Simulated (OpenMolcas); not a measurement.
# Pd⁵⁺ among point charges: CASSCF and CASPT2 levels and susceptibility, part 2 of 2

Aim: the splitting of the states of Pd⁵⁺ in the field of 6 point charges, its lowest levels with spin-orbit coupling and its magnetic susceptibility.

OpenMolcas 26.06; ANO-RCC-VDZP, DKH2, active space 5 electrons in 5 orbitals (4d), orbitals: per spin and parity. Surroundings: 6 point charges of -1 e arranged as a tetragonal octahedron (D4h), 1.88 Å from the ion, with the axial distance 1.824 Å.

## 7. CASPT2: IPEA 0.25, imaginary shift 0.1 (closed shells correlated: 4s 4p)

File a.inp:

```
>>> COPY JOB001 $Project.JobIph
&CASPT2
Multistate=1 1
Frozen=8 6
IPEA=0.25
Imaginary=0.1
MaxIter=60
WThr=0.0 0.3 0.05
PrWF=0.5
NoMix
>>> COPY JOB002 $Project.JobIph
&CASPT2
Multistate=24 1 2 3 4 5 6 7 8 9 10 11 12 13 14 15 16 17 18 19 20 21 22
23 24
NoMult
Frozen=8 6
IPEA=0.25
Imaginary=0.1
MaxIter=60
WThr=0.0 0.3 0.05
PrWF=0.5
NoMix
>>> COPY JOB003 $Project.JobIph
&CASPT2
Multistate=75 1 2 3 4 5 6 7 8 9 10 11 12 13 14 15 16 17 18 19 20 21 22
23 24 25 26 27 28 29 30 31 32 33 34 35 36 37 38 39 40 41 42 43 44 45 46
47 48 49 50 51 52 53 54 55 56 57 58 59 60 61 62 63 64 65 66 67 68 69 70
71 72 73 74 75
NoMult
Frozen=8 6
IPEA=0.25
Imaginary=0.1
MaxIter=60
WThr=0.0 0.3 0.05
PrWF=0.5
NoMix
```

Log:

```text
Orbital specifications:
      -----------------------

      Symmetry species                           1   2
                                                ag  au
      Frozen orbitals                            8   6
      Inactive orbitals                          1   3
      Active orbitals                            5   0
      Secondary orbitals                         7  13
      Deleted orbitals                           0   0
      Number of basis functions                 21  22
Type of calculation                        SS-CASPT2
      Fock operator                              state-specific
      IPEA shift                                 0.25
      Real shift                                 0.00
      Imaginary shift                            0.10
      The input orbitals will be transformed to quasi-canonical
Reference energy:       -5044.4551346263
      E2 (Non-variational):      -0.2163530117
      Shift correction:          -0.0000752172
      E2 (Variational):          -0.2164282289
      Total energy:           -5044.6715628552
      Residual norm:              0.0000000246
      Reference weight:           0.96226
      Contributions to the CASPT2 correlation energy
      Active & Virtual Only:         -0.0460956087
      One Inactive Excited:          -0.1111645475
      Two Inactive Excited:          -0.0590928554
::    CASPT2 Root  1     Total energy:  -5044.67156286
Orbital specifications:
      -----------------------

      Symmetry species                           1   2
                                                ag  au
      Frozen orbitals                            8   6
      Inactive orbitals                          1   3
      Active orbitals                            5   0
      Secondary orbitals                         7  13
      Deleted orbitals                           0   0
      Number of basis functions                 21  22
Type of calculation                        SS-CASPT2
      Fock operator                              state-specific
      IPEA shift                                 0.25
      Real shift                                 0.00
      Imaginary shift                            0.10
      The input orbitals will be transformed to quasi-canonical
Reference energy:       -5044.3113444501
      E2 (Non-variational):      -0.2238012430
      Shift correction:          -0.0000781370
      E2 (Variational):          -0.2238793799
      Total energy:           -5044.5352238300
      Residual norm:              0.0000006275
      Reference weight:           0.96110
      Contributions to the CASPT2 correlation energy
      Active & Virtual Only:         -0.0472947283
      One Inactive Excited:          -0.1159747579
      Two Inactive Excited:          -0.0605317568
Reference energy:       -5044.3113444501
      E2 (Non-variational):      -0.2238012466
      Shift correction:          -0.0000781370
      E2 (Variational):          -0.2238793836
      Total energy:           -5044.5352238336
      Residual norm:              0.0000006275
      Reference weight:           0.96110
      Contributions to the CASPT2 correlation energy
      Active & Virtual Only:         -0.0472947326
      One Inactive Excited:          -0.1159747587
      Two Inactive Excited:          -0.0605317553
::    CASPT2 Root  1     Total energy:  -5044.53522383
::    CASPT2 Root  2     Total energy:  -5044.53522383
::    CASPT2 Root  3     Total energy:  -5044.53445819
::    CASPT2 Root  4     Total energy:  -5044.53161182
::    CASPT2 Root  5     Total energy:  -5044.53075862
::    CASPT2 Root  6     Total energy:  -5044.53075862
::    CASPT2 Root  7     Total energy:  -5044.52957824
::    CASPT2 Root  8     Total energy:  -5044.52941965
::    CASPT2 Root  9     Total energy:  -5044.52900733
::    CASPT2 Root 10     Total energy:  -5044.50409549
::    CASPT2 Root 11     Total energy:  -5044.50409549
::    CASPT2 Root 12     Total energy:  -5044.50241251
::    CASPT2 Root 13     Total energy:  -5044.50543607
::    CASPT2 Root 14     Total energy:  -5044.50191294
::    CASPT2 Root 15     Total energy:  -5044.50191294
::    CASPT2 Root 16     Total energy:  -5044.50239997
::    CASPT2 Root 17     Total energy:  -5044.50153987
::    CASPT2 Root 18     Total energy:  -5044.44077749
::    CASPT2 Root 19     Total energy:  -5044.44096754
::    CASPT2 Root 20     Total energy:  -5044.44096754
::    CASPT2 Root 21     Total energy:  -5044.43969504
::    CASPT2 Root 22     Total energy:  -5044.43749826
::    CASPT2 Root 23     Total energy:  -5044.43749826
::    CASPT2 Root 24     Total energy:  -5044.43456913
Orbital specifications:
      -----------------------

      Symmetry species                           1   2
                                                ag  au
      Frozen orbitals                            8   6
      Inactive orbitals                          1   3
      Active orbitals                            5   0
      Secondary orbitals                         7  13
      Deleted orbitals                           0   0
      Number of basis functions                 21  22
Type of calculation                        SS-CASPT2
      Fock operator                              state-specific
      IPEA shift                                 0.25
      Real shift                                 0.00
      Imaginary shift                            0.10
      The input orbitals will be transformed to quasi-canonical
Reference energy:       -5044.2483474035
      E2 (Non-variational):      -0.2232536806
      Shift correction:          -0.0000774029
      E2 (Variational):          -0.2233310835
      Total energy:           -5044.4716784870
      Residual norm:              0.0000003516
      Reference weight:           0.96132
      Contributions to the CASPT2 correlation energy
      Active & Virtual Only:         -0.0432951065
      One Inactive Excited:          -0.1244199223
      Two Inactive Excited:          -0.0555386517
Reference energy:       -5044.2483474035
      E2 (Non-variational):      -0.2232536794
      Shift correction:          -0.0000774029
      E2 (Variational):          -0.2233310822
      Total energy:           -5044.4716784857
      Residual norm:              0.0000003516
      Reference weight:           0.96132
      Contributions to the CASPT2 correlation energy
      Active & Virtual Only:         -0.0432951063
      One Inactive Excited:          -0.1244199213
      Two Inactive Excited:          -0.0555386517
::    CASPT2 Root  1     Total energy:  -5044.47167849
::    CASPT2 Root  2     Total energy:  -5044.47167849
::    CASPT2 Root  3     Total energy:  -5044.47125673
::    CASPT2 Root  4     Total energy:  -5044.46891267
::    CASPT2 Root  5     Total energy:  -5044.46774039
::    CASPT2 Root  6     Total energy:  -5044.46774039
::    CASPT2 Root  7     Total energy:  -5044.46717517
::    CASPT2 Root  8     Total energy:  -5044.46714485
::    CASPT2 Root  9     Total energy:  -5044.46714485
::    CASPT2 Root 10     Total energy:  -5044.46747208
::    CASPT2 Root 11     Total energy:  -5044.46470850
::    CASPT2 Root 12     Total energy:  -5044.46469898
::    CASPT2 Root 13     Total energy:  -5044.46317121
::    CASPT2 Root 14     Total energy:  -5044.45565510
::    CASPT2 Root 15     Total energy:  -5044.45565510
::    CASPT2 Root 16     Total energy:  -5044.45467668
::    CASPT2 Root 17     Total energy:  -5044.44978985
::    CASPT2 Root 18     Total energy:  -5044.44943343
::    CASPT2 Root 19     Total energy:  -5044.44322959
::    CASPT2 Root 20     Total energy:  -5044.44187285
::    CASPT2 Root 21     Total energy:  -5044.44187285
::    CASPT2 Root 22     Total energy:  -5044.43615971
::    CASPT2 Root 23     Total energy:  -5044.43396737
::    CASPT2 Root 24     Total energy:  -5044.43486288
::    CASPT2 Root 25     Total energy:  -5044.43486288
::    CASPT2 Root 26     Total energy:  -5044.42535445
::    CASPT2 Root 27     Total energy:  -5044.42471804
::    CASPT2 Root 28     Total energy:  -5044.42292951
::    CASPT2 Root 29     Total energy:  -5044.42292951
::    CASPT2 Root 30     Total energy:  -5044.42223885
```

Time for this run: 6.6 s (1 thread of Arm Neoverse V1, shared host).

SS-CASPT2: lowest energy less the reference's lowest, -0.2164 hartree; reference weights 0.954 to 0.962.

Spin-free states, with their symmetry labels:

```
state  degeneracy  E (cm-1)  free-ion L (%)
  6A1           1         0         S (100)
   4E           2     29923          G (83)
  4A2           1     30091          G (84)
  4B2           1     30716          G (98)
   4E           2     30903          G (99)
  4B1           1     31162         G (100)
  4A1           1     31197         G (100)
  4A1           1     31287         G (100)
  4B2           1     36461          D (96)
   4E           2     36755          P (52)
  4A2           1     37124          P (85)
  4B1           1     37127         D (100)
   4E           2     37234          D (61)
  4A1           1     37316         D (100)
   2E           2     43870          I (80)
  2B2           1     43962          I (81)
  2B1           1     44477          I (89)
   2E           2     44734          I (91)
  2B2           1     44793          I (94)
  2A2           1     44858          I (92)
   2E           2     44865          I (93)
  2A1           1     45399          I (98)
  2B1           1     45401          I (98)
  2A1           1     45737         I (100)
```

With spin-orbit coupling:

```
E (cm-1)  Degeneracy  Label  2S+1               g
       0           2   E3/2     6  0.36 0.36 9.95
       3           2   E3/2     6  0.36 0.36 5.96
       5           2   E1/2     6  2.00 5.99 5.99
   28890           2   E3/2     4  2.12 2.25 2.25
   29440           2   E3/2     4  3.09 3.09 3.39
   29650           2   E1/2     4  1.33 1.33 1.41
   29750           2   E3/2     4  0.26 0.42 0.42
   29780           2   E1/2     4  1.54 3.72 3.72
   30180           2   E3/2     4  1.26 2.40 2.40
   30230           2   E1/2     4  1.60 1.96 1.96
   30540           2   E1/2     4  0.38 0.38 6.14
   30650           2   E3/2     4  0.63 3.37 3.37
   31000           2   E1/2     4  2.07 2.07 6.17
   31020           2   E3/2     4  0.02 0.02 5.42
   31050           2   E1/2     4  1.09 4.50 4.50
   31100           2   E3/2     4  2.37 4.10 4.10
   31100           2   E1/2     4  1.80 1.80 8.31
   31130           2   E3/2     4  1.66 4.08 4.08
   31310           2   E1/2     4  1.31 1.31 2.09
   31400           2   E1/2     4  0.37 1.72 1.72
   31440           2   E3/2     4  0.58 0.58 4.39
   33720           2   E3/2     4  2.34 2.34 5.74
   34100           2   E1/2     4  1.67 4.22 4.22
   34410           2   E3/2     4  2.04 2.28 2.28
```

Powder χT (cm³ K/mol): 4.04 at 2 K, 4.29 at 5 K, 4.34 at 10 K, 4.35 at 20 K, 4.36 at 50 K, 4.36 at 100 K, 4.36 at 150 K, 4.36 at 200 K, 4.36 at 250 K, 4.36 at 300 K.

## 8. The methods side by side

A. CASSCF
B. SS-CASPT2, IPEA 0.25, imaginary shift 0.1 (closed shells correlated: 4s 4p)

```
method  ground state  first gap with spin-orbit (cm-1)  χT at 300 K
     A           6A1                               1.1         4.36
     B           6A1                               2.7         4.36
```

## 9. Outcome

This closing draws on all 2 parts.

| quantity | value |
| --- | --- |
| method | SS-CASPT2, IPEA 0.25, imaginary shift 0.1 (closed shells correlated: 4s 4p) |
| spin-free ground state | 6A1, 1-fold in its orbital part |
| lowest level | 2-fold E3/2, g = 0.36, 0.36, 9.95 |
| next level | 2.7 cm⁻¹ |
| χT at 300 K | 4.36 cm³ K/mol |
| effective moment at 300 K | 5.90 μB |

Cost by method:

```
                                              method  time of its own steps  time with the reference
                                           A. CASSCF                   25 s                     25 s
B. SS-CASPT2, IPEA 0.25, imaginary shift 0.1, +4s 4p                  6.6 s                     31 s
```

Times are of one thread on a shared host.

The spin-free ground state (6A1) comes to 100 % from free-ion S terms and keeps the highest spin of the shell. χT at 300 K is 4.36, against 4.39 cm³ K/mol for the spin alone, as a half-filled shell (L = 0) has no orbital moment. An active space of the d shell alone favours high spin; real ions in strong fields can be low spin. The field of point charges can differ much from that of real complexes. With metal d orbitals alone active, the gaps between spin states are rough; where two lie within a few thousand cm-1, their order is open. This is an electrostatic model: the charges have no orbitals.
